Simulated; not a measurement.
# NaAsH (sextet): correlated methods under varied settings

Aim: run NaAsH (sextet) at one geometry under a spread of methods and options, and see what each costs and gives.

Computed with an electronic-structure code, Gaussian basis. Level: the settings change from run to run.

32 further runs of the same task are left out: 14 for a known fault of the program, 3 that didn't finish, 15 set aside as unsound or not needed.

## Step 1: What is computed

The geometry is a PBE0/def2-TZVP stationary point (not a proven minimum) of the parent state, kept for this charge and spin. No spin-orbit coupling is included. The filled d shell of As may be among the frozen orbitals whatever the setting's name suggests; the logs give the count.

3 atoms, charge 0, spin multiplicity 6.

Atoms are counted from 1 here; the program's logs count them from 0.

Bond lengths: As1–H3 1.537 Å.

## Step 2: CASSCF(7,8)/6-31G

Input file in.yaml:

```yaml
crystal:
  periodic: [false, false, false]
  atoms:
    - {symbol: As, position_ang: [0.000000, 0.000000, 0.777033]}
    - {symbol: Na, position_ang: [0.000000, 0.000000, -3.091467]}
    - {symbol: H, position_ang: [0.000000, 0.000000, 2.314433]}
basis:
  gaussian: {orbitals: 6-31G}
magnetization: {spin_polarized: false, initial_magnetization: 5}
correlation: {active_space: {window: {electrons: 7, orbitals: 8}}}
```

The run is started by

```bash
> dft run in.yaml --threads 1 --pin off --events-out ev --progress --plain --max-ram 2393MiB
```

What it wrote:

```text
Functional definition: HF
  name "HF"
  cite "Fock, Z. Phys. 61, 126 (1930) doi:10.1007/BF01340294"
  parent pbe
  exchange = exact_x
  correlation = 0
414 factors; integrals over basis functions are off by at most 3.7e-4 eV
mean field evaluation 1: about -65194.9578 eV, gradient 1.3e1 eV
mean field evaluation 2: about -65195.3415 eV, gradient 1.3e1 eV
mean field evaluation 4: about -65197.2414 eV, gradient 4.6e0 eV
mean field evaluation 8: about -65198.4830 eV, gradient 1.1e1 eV
mean field evaluation 16: about -65199.2661 eV, gradient 1.3e-4 eV
mean field evaluation 32: about -65197.9160 eV, gradient 8.7e-7 eV
mean field evaluation 64: about -65196.3303 eV, gradient 4.9e0 eV
mean field evaluation 96: about -65198.4117 eV, gradient 1.1e1 eV
mean field -65199.26608119 eV, -2396.0288348338 hartree, gradient 8.9e-6 eV, S^2 8.750000; 6 other end points of the search recorded, 0 dependent functions left out
reference -65199.26608119 eV, -2396.0288348338 hartree; 25, 20 occupied and 19, 24 virtual orbitals, 414 factors
state -65199.56148411 eV, -2396.0396906908 hartree
Total energy: -65199.56148411 eV, -2396.0396906908 hartree
```

Wall time 6.5 s (1 thread of Arm Neoverse V2, shared host).

From the report: 224 determinants; active occupations 1.99, 1.00, 1.00, 1.00, 1.00, 0.99, 0.01, 0.00.

## Step 3: HF/def2-SVPD

in.yaml, as its differences from that of step 2:

```diff
@@ -7,4 +7,5 @@
 basis:
-  gaussian: {orbitals: 6-31G}
+  gaussian: {orbitals: def2-SVPD}
 magnetization: {spin_polarized: false, initial_magnetization: 5}
-correlation: {active_space: {window: {electrons: 7, orbitals: 8}}}
+hamiltonian: {xc: hf}
+output: {orbitals: {seedname: orbitals}}
```

The command is unchanged.

What it wrote (excerpt; [...] marks lines left out):

```text
Functional definition: HF
  name "HF"
  cite "Fock, Z. Phys. 61, 126 (1930) doi:10.1007/BF01340294"
  parent pbe
[...]
597 factors; integrals over basis functions are off by at most 1.1e-3 eV
[...]
mean field -65200.12713283 eV, -2396.0604778981 hartree, gradient 1.8e-5 eV, S^2 8.750000; 3 other end points of the search recorded, 0 dependent functions left out
reference -65200.12713283 eV, -2396.0604778981 hartree; 25, 20 occupied and 39, 44 virtual orbitals, 597 factors
Total energy: -65200.12713283 eV, -2396.0604778981 hartree
```

Wall time 2.3 s (1 thread of Arm Neoverse V2, shared host).

## Step 4: HF/6-31G

in.yaml, as its differences from that of step 3:

```diff
@@ -7,5 +7,7 @@
 basis:
-  gaussian: {orbitals: def2-SVPD}
+  gaussian: {orbitals: 6-31G, fitting: {mean_field: def2-universal-jkfit}}
 magnetization: {spin_polarized: false, initial_magnetization: 5}
 hamiltonian: {xc: hf}
-output: {orbitals: {seedname: orbitals}}
+accuracy: high
+scf: {lower_state_search: off}
+output: {forces: true, orbitals: {seedname: orbitals}}
```

Launched as before.

What it wrote (excerpt; [...] marks lines left out):

```text
Functional definition: HF
  name "HF"
  cite "Fock, Z. Phys. 61, 126 (1930) doi:10.1007/BF01340294"
  parent pbe
[...]
396 factors; integrals over basis functions are off by at most 8.6e-2 eV
[...]
mean field -65199.26143921 eV, -2396.0286642443 hartree, gradient 1.5e-8 eV, S^2 8.750000; 0 other end points of the search recorded, 0 dependent functions left out
[...]
reference -65199.26143921 eV, -2396.0286642443 hartree; 25, 20 occupied and 19, 24 virtual orbitals, 396 factors
Total energy: -65199.26143921 eV, -2396.0286642443 hartree
Atom 0 at     0.000000     0.000000     0.777033 Å, force     0.000000    -0.000000    -8.271660 eV/Å
Atom 1 at     0.000000     0.000000    -3.091467 Å, force     0.000000     0.000000    -0.181681 eV/Å
Atom 2 at     0.000000     0.000000     2.314433 Å, force    -0.000000     0.000000     8.453342 eV/Å
Dipole moment:    -0.000000     0.000000     0.751634 e Å
Checks for a lower state left out: stability, starts, cluster_reference, orbital_swaps, neighbouring_geometries, increment
```

It took 0.3 s on 1 thread of Arm Neoverse V2, shared host.

## Step 5: CCSD(T) on ROHF/STO-3G

Input file in.yaml:

```yaml
crystal:
  periodic: [false, false, false]
  atoms:
    - {symbol: As, position_ang: [0.000000, 0.000000, 0.777033]}
    - {symbol: Na, position_ang: [0.000000, 0.000000, -3.091467]}
    - {symbol: H, position_ang: [0.000000, 0.000000, 2.314433]}
basis:
  gaussian: {orbitals: STO-3G}
magnetization: {spin_polarized: false, initial_magnetization: 5}
correlation: {method: ccsd_t, electrons: valence, diis_vectors: 1}
accuracy: high
scf: {omitted_lower_state_checks: [cluster_reference]}
```

The command is unchanged.

What it wrote (excerpt; [...] marks lines left out):

```text
Functional definition: HF
  name "HF"
  cite "Fock, Z. Phys. 61, 126 (1930) doi:10.1007/BF01340294"
  parent pbe
[...]
359 factors; integrals over basis functions are off by at most 3.3e-8 eV
[...]
mean field -64468.72034019 eV, -2369.1817740337 hartree, gradient 2.4e-8 eV, S^2 8.750000; 0 other end points of the search recorded, 0 dependent functions left out
10 core orbitals not correlated: weight in the atoms' cores, before any rotation towards them, 1.000 or more for the frozen orbitals, at most 0.000 for the correlated occupied ones
reference -64468.72034019 eV, -2369.1817740337 hartree; 15, 10 occupied and 3, 8 virtual orbitals, 359 factors
second order -1.09092343 eV of doubles, -0.00367330 eV of singles
cycle   1  -1.09809877 eV  change   -3.4e-3 eV  update   2.6e-2
[...]
cycle  18  -1.13635829 eV  change  -4.0e-10 eV  update   2.1e-9
perturbative correction -0.04863558 eV, -0.0017873247 hartree
Total energy: -64469.90533406 eV, -2369.2253217553 hartree
Checks for a lower state left out: cluster_reference
```

Wall time 0.48 s (1 thread of Arm Neoverse V2, shared host).

From the report: correlation -1.1850 eV; T1 0.004; largest double amplitude 0.03.

## Step 6: MRCISD+Q(relaxed)(13,9)/STO-3G

in.yaml, as its differences from that of step 5:

```diff
@@ -9,4 +9,2 @@
 magnetization: {spin_polarized: false, initial_magnetization: 5}
-correlation: {method: ccsd_t, electrons: valence, diis_vectors: 1}
-accuracy: high
-scf: {omitted_lower_state_checks: [cluster_reference]}
+correlation: {method: fic_mrcisd_q_relaxed, electrons: valence, active_space: {window: {electrons: 13, orbitals: 9}}}
```

Same command.

What it wrote (excerpt; [...] marks lines left out):

```text
Functional definition: HF
  name "HF"
  cite "Fock, Z. Phys. 61, 126 (1930) doi:10.1007/BF01340294"
  parent pbe
[...]
268 factors; integrals over basis functions are off by at most 4.6e-5 eV
[...]
mean field -64468.72031310 eV, -2369.1817730383 hartree, gradient 1.9e-6 eV, S^2 8.750000; 0 other end points of the search recorded, 0 dependent functions left out
reference -64468.72031310 eV, -2369.1817730383 hartree; 25, 20 occupied and 3, 8 virtual orbitals, 268 factors
state -64468.72122677 eV, -2369.1818066150 hartree
contracted CI cycle   1: correlation -0.00000000 eV, -0.0000000000 hartree, residual 1.13e1 eV
contracted CI cycle   2: correlation -1.08904859 eV, -0.0400217976 hartree, residual 1.54e0 eV
contracted CI cycle   3: correlation -1.13110569 eV, -0.0415673676 hartree, residual 1.51e-1 eV
contracted CI cycle   4: correlation -1.13159606 eV, -0.0415853882 hartree, residual 3.39e-2 eV
contracted CI cycle   5: correlation -1.13162274 eV, -0.0415863687 hartree, residual 1.69e-2 eV
contracted CI cycle   6: correlation -1.13162652 eV, -0.0415865074 hartree, residual 4.72e-3 eV
contracted CI cycle   7: correlation -1.13162677 eV, -0.0415865166 hartree, residual 1.07e-3 eV
state -64468.72122677 eV, -2369.1818066150 hartree; corrected -64469.86552119 eV, -2369.2238586592 hartree
WARN: 4 active orbitals are nearly empty or full. The corrections depend on them more than the energy does, and are more stable in an active space without them
Total energy: -64469.86552119 eV, -2369.2238586592 hartree
```

Wall time 3.9 s (1 thread of Arm Neoverse V2, shared host); peak memory 0.34 GiB.

From the report: 40 determinants; active occupations 2.00, 2.00, 2.00, 2.00, 1.00, 1.00, 1.00, 1.00, 1.00. The report marks this result as in doubt.

## Step 7: CCSD on ROHF/pcseg-2

Input file in.yaml:

```yaml
crystal:
  periodic: [false, false, false]
  atoms:
    - {symbol: As, position_ang: [0.000000, 0.000000, 0.777033]}
    - {symbol: Na, position_ang: [0.000000, 0.000000, -3.091467]}
    - {symbol: H, position_ang: [0.000000, 0.000000, 2.314433]}
basis:
  gaussian: {orbitals: pcseg-2}
magnetization: {spin_polarized: false, initial_magnetization: 5}
correlation: {method: ccsd, electrons: outside_noble_gas}
scf: {lower_state_search: light}
```

The command is unchanged.

What it wrote (excerpt; [...] marks lines left out):

```text
Functional definition: HF
  name "HF"
  cite "Fock, Z. Phys. 61, 126 (1930) doi:10.1007/BF01340294"
  parent pbe
[...]
537 factors; integrals over basis functions are off by at most 9.7e-4 eV
[...]
mean field -65209.53899731 eV, -2396.4063575382 hartree, gradient 2.5e-6 eV, S^2 8.750000; 4 other end points of the search recorded, 0 dependent functions left out
determinant -65209.53899731 eV, -2396.4063575382 hartree, with singles and doubles -65212.20658516 eV, -2396.5043895833 hartree
determinant -65208.00944725 eV, -2396.3501476102 hartree, with singles and doubles -65210.69159049 eV, -2396.4487145560 hartree
determinant -65206.18876495 eV, -2396.2832387698 hartree, with singles and doubles -65208.83916682 eV, -2396.3806392418 hartree
19 core orbitals not correlated: weight in the atoms' cores, before any rotation towards them, 1.000 or more for the frozen orbitals, at most 0.000 for the correlated occupied ones
reference -65209.53899731 eV, -2396.4063575382 hartree; 6, 1 occupied and 51, 56 virtual orbitals, 537 factors
second order -2.18362916 eV of doubles, -0.04853770 eV of singles
cycle   1  -2.64909436 eV  change   -1.9e-1 eV  update   1.6e-2
[...]
cycle   9  -2.66224032 eV  change    3.4e-6 eV  update   6.9e-6
Total energy: -65212.20123763 eV, -2396.5041930655 hartree
```

It took 3.9 s on 1 thread of Arm Neoverse V2, shared host.

From the report: correlation -2.6622 eV; T1 0.017; largest double amplitude 0.05.

## Step 8: CCSD on UHF/6-31G

Input file in.yaml:

```yaml
crystal:
  periodic: [false, false, false]
  atoms:
    - {symbol: As, position_ang: [0.000000, 0.000000, 0.777033]}
    - {symbol: Na, position_ang: [0.000000, 0.000000, -3.091467]}
    - {symbol: H, position_ang: [0.000000, 0.000000, 2.314433]}
basis:
  gaussian: {orbitals: 6-31G, point_charges: [{charge: -0.50, position_ang: [2.796, 0.615, 0.906]}]}
magnetization: {spin_polarized: true, initial_magnetization: 5}
correlation: {method: ccsd, electrons: outside_noble_gas}
```

Launched as before.

What it wrote (excerpt; [...] marks lines left out):

```text
Functional definition: HF
  name "HF"
  cite "Fock, Z. Phys. 61, 126 (1930) doi:10.1007/BF01340294"
  parent pbe
[...]
414 factors; integrals over basis functions are off by at most 3.7e-4 eV
[...]
mean field -65199.69531070 eV, -2396.0446087273 hartree, gradient 5.1e-6 eV, S^2 8.753265; 10 other end points of the search recorded, 0 dependent functions left out
determinant -65199.69531070 eV, -2396.0446087273 hartree, with singles and doubles -65200.48551733 eV, -2396.0736482854 hartree
determinant -65198.69563558 eV, -2396.0078713445 hartree, with singles and doubles -65199.63452644 eV, -2396.0423749471 hartree
determinant -65198.60602736 eV, -2396.0045783029 hartree, with singles and doubles -65199.54877279 eV, -2396.0392235586 hartree
determinant -65197.77142471 eV, -2395.9739072214 hartree, with singles and doubles -65198.77269980 eV, -2396.0107034023 hartree
determinant -65196.99238643 eV, -2395.9452780927 hartree, with singles and doubles -65197.90219189 eV, -2395.9787128267 hartree
determinant -65196.93429683 eV, -2395.9431433392 hartree, with singles and doubles -65197.84276019 eV, -2395.9765287520 hartree
19 core orbitals not correlated: weight in the atoms' cores, before any rotation towards them, 0.999 or more for the frozen orbitals, at most 0.000 for the correlated occupied ones
reference -65199.69531070 eV, -2396.0446087273 hartree; 6, 1 occupied and 19, 24 virtual orbitals, 414 factors
second order -0.56657671 eV of doubles, -0.00000000 eV of singles
cycle   1  -0.80178468 eV  change   -1.5e-1 eV  update   1.3e-2
[...]
cycle  11  -0.80631815 eV  change   -3.1e-6 eV  update   4.5e-6
Total energy: -65200.50162885 eV, -2396.0742403729 hartree
```

It took 2.3 s on 1 thread of Arm Neoverse V2, shared host.

From the report: ⟨S²⟩ of the determinant 8.753 (pure sextet: 8.75); correlation -0.8063 eV; T1 0.031; largest double amplitude 0.04.

## Step 9: NEVPT4(SD)(7,6)/6-31G

Input file in.yaml:

```yaml
crystal:
  periodic: [false, false, false]
  atoms:
    - {symbol: As, position_ang: [0.000000, 0.000000, 0.777033]}
    - {symbol: Na, position_ang: [0.000000, 0.000000, -3.091467]}
    - {symbol: H, position_ang: [0.000000, 0.000000, 2.314433]}
basis:
  gaussian: {orbitals: 6-31G}
magnetization: {spin_polarized: false, initial_magnetization: 5}
correlation: {method: fic_nevpt4_sd, electrons: outside_noble_gas, active_space: {window: {electrons: 7, orbitals: 6}}}
accuracy: high
```

The command is unchanged.

What it wrote:

```text
Functional definition: HF
  name "HF"
  cite "Fock, Z. Phys. 61, 126 (1930) doi:10.1007/BF01340294"
  parent pbe
  exchange = exact_x
  correlation = 0
696 factors; integrals over basis functions are off by at most 4.7e-9 eV
mean field evaluation 1: about -65195.3266 eV, gradient 1.3e1 eV
mean field evaluation 2: about -65195.3390 eV, gradient 1.3e1 eV
mean field evaluation 4: about -65197.2569 eV, gradient 4.6e0 eV
mean field evaluation 8: about -65198.4842 eV, gradient 1.1e1 eV
mean field evaluation 16: about -65199.2666 eV, gradient 2.3e-8 eV
mean field evaluation 32: about -65198.5637 eV, gradient 1.5e0 eV
mean field evaluation 64: about -65199.2455 eV, gradient 2.2e-1 eV
mean field -65199.26655564 eV, -2396.0288522697 hartree, gradient 2.6e-8 eV, S^2 8.750000; 5 other end points of the search recorded, 0 dependent functions left out
reference -65199.26655564 eV, -2396.0288522697 hartree; 25, 20 occupied and 19, 24 virtual orbitals, 696 factors
state -65199.26655564 eV, -2396.0288522697 hartree
state -65199.26655564 eV, -2396.0288522697 hartree; corrected -65200.01989002 eV, -2396.0565367975 hartree
Total energy: -65200.01989002 eV, -2396.0565367975 hartree
```

Run time: 2.7 s. Hardware: 1 thread of Arm Neoverse V2, shared host.

From the report: 4 determinants; active occupations 2.00, 1.00, 1.00, 1.00, 1.00, 1.00.

## Step 10: CCSDT(Q)/B on ROHF/6-31G*

Input file in.yaml:

```yaml
crystal:
  periodic: [false, false, false]
  atoms:
    - {symbol: As, position_ang: [0.000000, 0.000000, 0.777033]}
    - {symbol: Na, position_ang: [0.000000, 0.000000, -3.091467]}
    - {symbol: H, position_ang: [0.000000, 0.000000, 2.314433]}
basis:
  gaussian: {orbitals: "6-31G*"}
magnetization: {spin_polarized: false, initial_magnetization: 5}
correlation: {method: ccsdt_q_b, electrons: outside_noble_gas}
```

Launched as before.

What it wrote (excerpt; [...] marks lines left out):

```text
Functional definition: HF
  name "HF"
  cite "Fock, Z. Phys. 61, 126 (1930) doi:10.1007/BF01340294"
  parent pbe
[...]
842 factors; integrals over basis functions are off by at most 1.9e-7 eV
[...]
mean field -65200.75956775 eV, -2396.0837194528 hartree, gradient 3.7e-6 eV, S^2 8.750000; 6 other end points of the search recorded, 0 dependent functions left out
[...]
determinant -65200.75956775 eV, -2396.0837194528 hartree, with singles and doubles -65202.72871446 eV, -2396.1560842596 hartree
determinant -65199.39982427 eV, -2396.0337498014 hartree, with singles and doubles -65201.43343609 eV, -2396.1084836573 hartree
determinant -65197.62075797 eV, -2395.9683703208 hartree, with singles and doubles -65199.69190915 eV, -2396.0444837229 hartree
19 core orbitals not correlated: weight in the atoms' cores, before any rotation towards them, 1.000 or more for the frozen orbitals, at most 0.000 for the correlated occupied ones
reference -65200.75956775 eV, -2396.0837194528 hartree; 6, 1 occupied and 31, 36 virtual orbitals, 842 factors
second order -1.51469608 eV of doubles, -0.05056236 eV of singles
cycle   1  -1.87642827 eV  change   -3.1e-1 eV  update   4.8e-2
[...]
cycle  15  -2.02977858 eV  change    3.0e-7 eV  update   4.1e-7
perturbative correction -0.00145576 eV, -0.0000534983 hartree
Total energy: -65202.79080209 eV, -2396.1583659379 hartree
```

Wall time 11 s (1 thread of Arm Neoverse V2, shared host).

From the report: correlation -2.0312 eV; T1 0.020; largest double amplitude 0.05.

## Step 11: The runs in one table

 † marks a result that the program doubts.

| level | correlated | functions | energy (eV) | time |
| --- | --- | --- | --- | --- |
| CASSCF(7,8)/6-31G |  | 44 | -65199.5615 | 6.5 s |
| HF/def2-SVPD |  | 64 | -65200.1271 | 2.3 s |
| HF/6-31G |  | 44 | -65199.2614 | 0.3 s |
| CCSD(T) on ROHF/STO-3G | valence | 28 | -64469.9053 | 0.48 s |
| MRCISD+Q(relaxed)(13,9)/STO-3G † | valence | 28 | -64469.8655 | 3.9 s |
| CCSD on ROHF/pcseg-2 | outside noble gas | 76 | -65212.2012 | 3.9 s |
| CCSD on UHF/6-31G (beside a point charge) | outside noble gas | 44 | -65200.5016 | 2.3 s |
| NEVPT4(SD)(7,6)/6-31G | outside noble gas | 44 | -65200.0199 | 2.7 s |
| CCSDT(Q)/B on ROHF/6-31G* | outside noble gas | 56 | -65202.7908 | 11 s |

## Step 12: Outcome

| quantity | value |
| --- | --- |
| runs | 9 |
| quickest | HF/6-31G, 0.3 s |
| slowest | CCSDT(Q)/B on ROHF/6-31G*, 11 s |

**Reading.** Total energies in different bases, with other cores or another treatment of relativity can't be set against each other. CCSDT(Q)/B on ROHF/6-31G* took 37 times as long as HF/6-31G; the jobs differ in more than the method.
